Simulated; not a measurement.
# CsCdF3: biaxial against axial strain

This session takes CsCdF3 and sets out to map the energy over biaxial and axial strain.

Computed with an electronic-structure code (DFT PBEsol, scalar-relativistic, plane waves, PAW, unless a step's input says otherwise).

## 1. The starting structure

It takes space group Pm-3m (No. 221, cubic). Conventional cell: a = 4.487 Å, b = 4.487 Å, c = 4.487 Å, α = 90.00°, β = 90.00°, γ = 90.00°. Cs (site symmetry m-3m) is surrounded by 12 F at 3.17 Å. Cd (site symmetry m-3m) is surrounded by 6 F at 2.24 Å. Around F (site symmetry 4/mmm) lie 2 Cd at 2.24 Å and 4 Cs at 3.17 Å.

As a file:

```cif
data_structure
_symmetry_space_group_name_H-M 'Pm-3m'
_symmetry_Int_Tables_number 221
_cell_length_a 4.4868
_cell_length_b 4.4868
_cell_length_c 4.4868
_cell_angle_alpha 90.000
_cell_angle_beta 90.000
_cell_angle_gamma 90.000
_cell_volume 90.33
loop_
_atom_site_label
_atom_site_type_symbol
_atom_site_symmetry_multiplicity
_atom_site_Wyckoff_symbol
_atom_site_fract_x
_atom_site_fract_y
_atom_site_fract_z
_atom_site_occupancy
Cs1 Cs 1 a 0.00000 0.00000 0.00000 1
Cd1 Cd 1 b 0.50000 0.50000 0.50000 1
F1 F 3 c 0.00000 0.50000 0.50000 1
```

It goes back to an entry of the Materials Project.

The cell is taken as given, not relaxed at this level.

## 2. Zero of energy

The reference gives a free energy of -16175.0340 eV, pressure -1.01 GPa, largest force 0.000 eV/Å and gap on the mesh 3.20 eV. It was computed beforehand with the settings of the runs below.

## 3. Next: biaxial against axial strain

The cell is strained by p along both x and y and by q along z, with fractional coordinates fixed.

## 4. Point p = -0.050, q = -0.050

File input.yaml:

```yaml
crystal:
  lattice:
    - [4.262470146, 0.0, 0.0]
    - [0.0, 4.262470146, 0.0]
    - [0.0, 0.0, 4.262470146]
  atoms:
    - { symbol: Cs, position: [0.0, 0.0, 0.0] }
    - { symbol: Cd, position: [0.5, 0.5, 0.5] }
    - { symbol: F, position: [0.0, 0.5, 0.5] }
    - { symbol: F, position: [0.5, 0.0, 0.5] }
    - { symbol: F, position: [0.5, 0.5, 0.0] }
basis:
  ecutwfc: 420
kpoints:
  mp_grid: { grid: [6, 6, 6] }
hamiltonian:
  xc: pbesol
scf:
  occupations: { method: gaussian, width: 0.05 }
output:
  forces: true
  stress: true
  eigenvalues: true
```

Standard output, shortened:

```text
Warning: RAYON_NUM_THREADS=1 ignored (pool sized by the plan → 1); use --threads N
[...]
Pseudopotentials: kind: paw
Pseudopotential: Cs, paw, valence charge 9, recommended cutoff 420 eV (normal), Cs.paw
Pseudopotential: Cd, paw, valence charge 20, recommended cutoff 420 eV (normal), Cd.paw
Pseudopotential: F, paw, valence charge 7, recommended cutoff 420 eV (normal), F.paw
Functional definition: PBEsol
[...]
Crystal: 5 atoms, lattice volume = 77.443 Å³
Basis set: ecut = 420 eV, 1503 PW (Γ), exchange–correlation on 60×60×60 points (8 copies of the dense FFT grid, shifted against one another)
Bands: 30, of which v1, the nominal top of the filled ones, is band 25 counted from 1 (24 counted from 0)
Symmetry: 48 space group operations
Space group: Pm-3m (ITA 221), of the structure as read, at distance tolerance 4.3e-5 Å
k-points: 20 of 216
[...]
SCF iter   1: F=—  HF=-16174.696518 eV  |F-HF|=—  |Δ(HF+E_count)|=         —  Δρ=1.42e-2  dr2=1.04e-1  ethr=1.77e-3  ⟨swp⟩=6.5  Hψ=2548  notcnv=0
[...]
SCF iter   7: F=-16174.666399 eV  HF=-16174.666399 eV  |F-HF|=5.81e-9  |Δ(HF+E_count)|=   1.06e-7  Δρ=3.86e-6  dr2=1.15e-8  ethr=2.00e-10  ⟨swp⟩=5.5  Hψ=2437  notcnv=0
[...]
SCF converged after 7 iterations
Free energy (F): -16174.666399 eV
[...]
E sigma→0 (E₀):  -16174.666399 eV
Fermi energy:    9.027096 eV
[...]
--- Forces (eV/Å), atoms counted from 1 ---
  atom   1  Cs     0.00000000     0.00000000    -0.00000000
  atom   2  Cd     0.00000000     0.00000000     0.00000000
  atom   3  F      0.00000000    -0.00000000     0.00000000
  atom   4  F      0.00000000    -0.00000000     0.00000000
  atom   5  F      0.00000000     0.00000000    -0.00000000
[...]
--- Stress (GPa, compression-positive) ---
       12.056147      -0.000000       0.000000
        0.000000      12.056147       0.000000
        0.000000       0.000000      12.056147
  P = ⅓ Tr σ = 12.0561 GPa (120.561 kbar)
--- Band table (eV; the first three rows and the last of 20) ---
[...]
```

Wall time 5.7 s (1 thread of an Arm CPU, shared host); peak memory 0.35 GiB.

## 5. Point p = -0.050, q = 0.000

Edit input.yaml of step 4 so:

```diff
@@ -4,3 +4,3 @@
     - [0.0, 4.262470146, 0.0]
-    - [0.0, 0.0, 4.262470146]
+    - [0.0, 0.0, 4.48681068]
   atoms:
```

Standard output, shortened:

```text
[...]
SCF converged after 7 iterations
Free energy (F): -16174.854140 eV
[...]
E sigma→0 (E₀):  -16174.854140 eV
Fermi energy:    8.156494 eV
[...]
--- Forces (eV/Å), atoms counted from 1 ---
  atom   1  Cs    -0.00000000    -0.00000000     0.00000000
  atom   2  Cd     0.00000000     0.00000000     0.00000000
  atom   3  F      0.00000000     0.00000000     0.00000000
  atom   4  F      0.00000000     0.00000000     0.00000000
  atom   5  F      0.00000000     0.00000000     0.00000000
[...]
--- Stress (GPa, compression-positive) ---
        8.727066       0.000000       0.000000
        0.000000       8.727066       0.000000
        0.000000       0.000000       3.444211
  P = ⅓ Tr σ = 6.9661 GPa (69.661 kbar)
--- Band table (eV; the first three rows and the last of 40) ---
[...]
```

Run time: 11 s. Hardware: 1 thread of an Arm CPU, shared host; peak memory 0.38 GiB.

## 6. Point p = -0.050, q = 0.050

Edit input.yaml of step 5 so:

```diff
@@ -4,3 +4,3 @@
     - [0.0, 4.262470146, 0.0]
-    - [0.0, 0.0, 4.48681068]
+    - [0.0, 0.0, 4.711151214]
   atoms:
```

Standard output, shortened:

```text
Warning: RAYON_NUM_THREADS=1 ignored (pool sized by the plan → 1); use --threads N
[...]
[... 5 set-up lines as earlier in the session ...]
[...]
Crystal: 5 atoms, lattice volume = 85.595 Å³
Basis set: ecut = 420 eV, 1671 PW (Γ), exchange–correlation on 60×60×64 points (8 copies of the dense FFT grid, shifted against one another)
Bands: 30, of which v1, the nominal top of the filled ones, is band 25 counted from 1 (24 counted from 0)
Symmetry: 16 space group operations
Space group: P4/mmm (ITA 123), of the structure as read, at distance tolerance 4.4e-5 Å
k-points: 40 of 216
[...]
SCF iter   1: F=—  HF=-16174.899468 eV  |F-HF|=—  |Δ(HF+E_count)|=         —  Δρ=1.33e-2  dr2=1.01e-1  ethr=1.77e-3  ⟨swp⟩=6.4  Hψ=5066  notcnv=0
[...]
SCF iter   8: F=-16174.871650 eV  HF=-16174.871650 eV  |F-HF|=4.06e-10  |Δ(HF+E_count)|=   9.23e-8  Δρ=2.46e-6  dr2=5.75e-9  ethr=2.00e-10  ⟨swp⟩=5.0  Hψ=4507  notcnv=0
[...]
SCF converged after 8 iterations
Free energy (F): -16174.871650 eV
[...]
E sigma→0 (E₀):  -16174.871650 eV
Fermi energy:    7.385041 eV
[...]
--- Forces (eV/Å), atoms counted from 1 ---
  atom   1  Cs    -0.00000000     0.00000000     0.00000000
  atom   2  Cd     0.00000000     0.00000000     0.00000000
  atom   3  F      0.00000000     0.00000000     0.00000000
  atom   4  F      0.00000000    -0.00000000     0.00000000
  atom   5  F     -0.00000000    -0.00000000     0.00000000
[...]
--- Stress (GPa, compression-positive) ---
        6.230937       0.000000       0.000000
        0.000000       6.230937       0.000000
        0.000000       0.000000      -1.605515
  P = ⅓ Tr σ = 3.6188 GPa (36.188 kbar)
--- Band table (eV; the first three rows and the last of 40) ---
[...]
```

Wall time 12 s (1 thread of an Arm CPU, shared host); peak memory 0.38 GiB.

## 7. At p = 0.000, q = -0.050

Edit input.yaml of step 6 so:

```diff
@@ -2,5 +2,5 @@
   lattice:
-    - [4.262470146, 0.0, 0.0]
-    - [0.0, 4.262470146, 0.0]
-    - [0.0, 0.0, 4.711151214]
+    - [4.48681068, 0.0, 0.0]
+    - [0.0, 4.48681068, 0.0]
+    - [0.0, 0.0, 4.262470146]
   atoms:
```

Standard output, shortened:

```text
Warning: RAYON_NUM_THREADS=1 ignored (pool sized by the plan → 1); use --threads N
[...]
[... 5 set-up lines as earlier in the session ...]
[...]
Crystal: 5 atoms, lattice volume = 85.810 Å³
Basis set: ecut = 420 eV, 1671 PW (Γ), exchange–correlation on 60×60×60 points (8 copies of the dense FFT grid, shifted against one another)
Bands: 30, of which v1, the nominal top of the filled ones, is band 25 counted from 1 (24 counted from 0)
[... 2 set-up lines as earlier in the session ...]
k-points: 40 of 216
[...]
SCF iter   1: F=—  HF=-16175.004169 eV  |F-HF|=—  |Δ(HF+E_count)|=         —  Δρ=1.34e-2  dr2=1.02e-1  ethr=1.77e-3  ⟨swp⟩=6.5  Hψ=5129  notcnv=0
[...]
SCF iter   7: F=-16174.976046 eV  HF=-16174.976046 eV  |F-HF|=7.37e-8  |Δ(HF+E_count)|=   1.31e-6  Δρ=8.72e-6  dr2=7.64e-8  ethr=2.00e-10  ⟨swp⟩=3.8  Hψ=5246  notcnv=0
[...]
SCF converged after 7 iterations
Free energy (F): -16174.976046 eV
[...]
E sigma→0 (E₀):  -16174.976046 eV
Fermi energy:    7.232076 eV
[...]
--- Forces (eV/Å), atoms counted from 1 ---
  atom   1  Cs    -0.00000000    -0.00000000     0.00000000
  atom   2  Cd     0.00000000     0.00000000     0.00000000
  atom   3  F      0.00000000    -0.00000000     0.00000000
  atom   4  F      0.00000000    -0.00000000     0.00000000
  atom   5  F      0.00000000     0.00000000     0.00000000
[...]
--- Stress (GPa, compression-positive) ---
        1.068164       0.000000       0.000000
        0.000000       1.068164       0.000000
        0.000000       0.000000       5.750022
  P = ⅓ Tr σ = 2.6288 GPa (26.288 kbar)
--- Band table (eV; the first three rows and the last of 40) ---
[...]
```

Wall time 12 s (1 thread of an Arm CPU, shared host); peak memory 0.38 GiB.

## 8. At p = 0.000, q = 0.050

Edit input.yaml of step 7 so:

```diff
@@ -4,3 +4,3 @@
     - [0.0, 4.48681068, 0.0]
-    - [0.0, 0.0, 4.262470146]
+    - [0.0, 0.0, 4.711151214]
   atoms:
```

Standard output, shortened:

```text
[...]
SCF converged after 7 iterations
Free energy (F): -16174.946747 eV
[...]
E sigma→0 (E₀):  -16174.946747 eV
Fermi energy:    5.608491 eV
[...]
--- Forces (eV/Å), atoms counted from 1 ---
  atom   1  Cs    -0.00000000     0.00000000     0.00000000
  atom   2  Cd     0.00000000    -0.00000000    -0.00000000
  atom   3  F      0.00000000     0.00000000     0.00000000
  atom   4  F      0.00000000    -0.00000000    -0.00000000
  atom   5  F     -0.00000000    -0.00000000    -0.00000000
[...]
--- Stress (GPa, compression-positive) ---
       -2.538809       0.000000       0.000000
        0.000000      -2.538809       0.000000
        0.000000       0.000000      -4.794709
  P = ⅓ Tr σ = -3.2908 GPa (-32.908 kbar)
--- Band table (eV; the first three rows and the last of 40) ---
[...]
```

Wall time 12 s (1 thread of an Arm CPU, shared host); peak memory 0.39 GiB.

## 9. p = 0.050, q = -0.050

Edit input.yaml of step 8 so:

```diff
@@ -2,5 +2,5 @@
   lattice:
-    - [4.48681068, 0.0, 0.0]
-    - [0.0, 4.48681068, 0.0]
-    - [0.0, 0.0, 4.711151214]
+    - [4.711151214, 0.0, 0.0]
+    - [0.0, 4.711151214, 0.0]
+    - [0.0, 0.0, 4.262470146]
   atoms:
```

Standard output, shortened:

```text
Warning: RAYON_NUM_THREADS=1 ignored (pool sized by the plan → 1); use --threads N
[...]
[... 5 set-up lines as earlier in the session ...]
[...]
Crystal: 5 atoms, lattice volume = 94.605 Å³
Basis set: ecut = 420 eV, 1839 PW (Γ), exchange–correlation on 64×64×60 points (8 copies of the dense FFT grid, shifted against one another)
Bands: 30, of which v1, the nominal top of the filled ones, is band 25 counted from 1 (24 counted from 0)
[... 1 set-up line as earlier in the session ...]
Space group: P4/mmm (ITA 123), of the structure as read, at distance tolerance 4.6e-5 Å
k-points: 40 of 216
[...]
SCF iter   1: F=—  HF=-16174.886129 eV  |F-HF|=—  |Δ(HF+E_count)|=         —  Δρ=1.25e-2  dr2=9.86e-2  ethr=1.77e-3  ⟨swp⟩=6.7  Hψ=5144  notcnv=0
[...]
SCF iter   7: F=-16174.859695 eV  HF=-16174.859695 eV  |F-HF|=5.29e-8  |Δ(HF+E_count)|=   2.21e-6  Δρ=6.72e-6  dr2=5.39e-8  ethr=2.00e-10  ⟨swp⟩=3.9  Hψ=5200  notcnv=0
[...]
SCF converged after 7 iterations
Free energy (F): -16174.859695 eV
[...]
E sigma→0 (E₀):  -16174.859695 eV
Fermi energy:    5.719322 eV
[...]
--- Forces (eV/Å), atoms counted from 1 ---
  atom   1  Cs    -0.00000000     0.00000000     0.00000000
  atom   2  Cd     0.00000000     0.00000000     0.00000000
  atom   3  F      0.00000000     0.00000000     0.00000000
  atom   4  F     -0.00000000     0.00000000     0.00000000
  atom   5  F      0.00000000     0.00000000     0.00000000
[...]
--- Stress (GPa, compression-positive) ---
       -4.625460       0.000000       0.000000
        0.000000      -4.625460       0.000000
        0.000000       0.000000       1.641504
  P = ⅓ Tr σ = -2.5365 GPa (-25.365 kbar)
--- Band table (eV; the first three rows and the last of 40) ---
[...]
```

Wall time 12 s (1 thread of an Arm CPU, shared host); peak memory 0.39 GiB.

## 10. Point p = 0.050, q = 0.000

Edit input.yaml of step 9 so:

```diff
@@ -4,3 +4,3 @@
     - [0.0, 4.711151214, 0.0]
-    - [0.0, 0.0, 4.262470146]
+    - [0.0, 0.0, 4.48681068]
   atoms:
```

Standard output, shortened:

```text
[...]
SCF converged after 7 iterations
Free energy (F): -16174.817047 eV
[...]
E sigma→0 (E₀):  -16174.817047 eV
Fermi energy:    4.891937 eV
[...]
--- Forces (eV/Å), atoms counted from 1 ---
  atom   1  Cs     0.00000000    -0.00000000     0.00000000
  atom   2  Cd     0.00000000     0.00000000     0.00000000
  atom   3  F      0.00000000     0.00000000     0.00000000
  atom   4  F      0.00000000    -0.00000000     0.00000000
  atom   5  F      0.00000000     0.00000000     0.00000000
[...]
--- Stress (GPa, compression-positive) ---
       -5.873775       0.000000       0.000000
        0.000000      -5.873775       0.000000
        0.000000       0.000000      -3.843595
  P = ⅓ Tr σ = -5.1970 GPa (-51.970 kbar)
--- Band table (eV; the first three rows and the last of 40) ---
[...]
```

Wall time 13 s (1 thread of an Arm CPU, shared host); peak memory 0.4 GiB.

## 11. All points together

Energy above the undisturbed cell in meV/atom; points alike by symmetry are filled in, and a dash was not computed:

```
 p \ q  -0.050  -0.025  0.000  0.025  0.050
-0.050    73.5       –   36.0      –   32.5
-0.025       –       –      –      –      –
 0.000    11.6       –    0.0      –   17.4
 0.025       –       –      –      –      –
 0.050    34.9       –   43.4      –      –
```

Pressure in GPa:

```csv
p \ q,-0.050,-0.025,0.000,0.025,0.050
-0.050,12.1,–,7.0,–,3.6
-0.025,–,–,–,–,–
0.000,2.6,–,-1.0,–,-3.3
0.025,–,–,–,–,–
0.050,-2.5,–,-5.2,–,–
```

Gap on the mesh in eV:

```csv
p \ q,-0.050,-0.025,0.000,0.025,0.050
-0.050,3.47,–,3.21,–,3.00
-0.025,–,–,–,–,–
0.000,3.15,–,3.20,–,3.01
0.025,–,–,–,–,–
0.050,2.94,–,2.94,–,–
```

## 12. What came out

| quantity | value |
| --- | --- |
| highest point | 73.5 meV/atom at (p, q) = (-0.050, -0.050) |
| lowest point away from the origin | 11.6 meV/atom at (0.000, -0.050) |

The undisturbed cell is the lowest computed point. The gap on the mesh runs from 2.94 to 3.47 eV over the map.
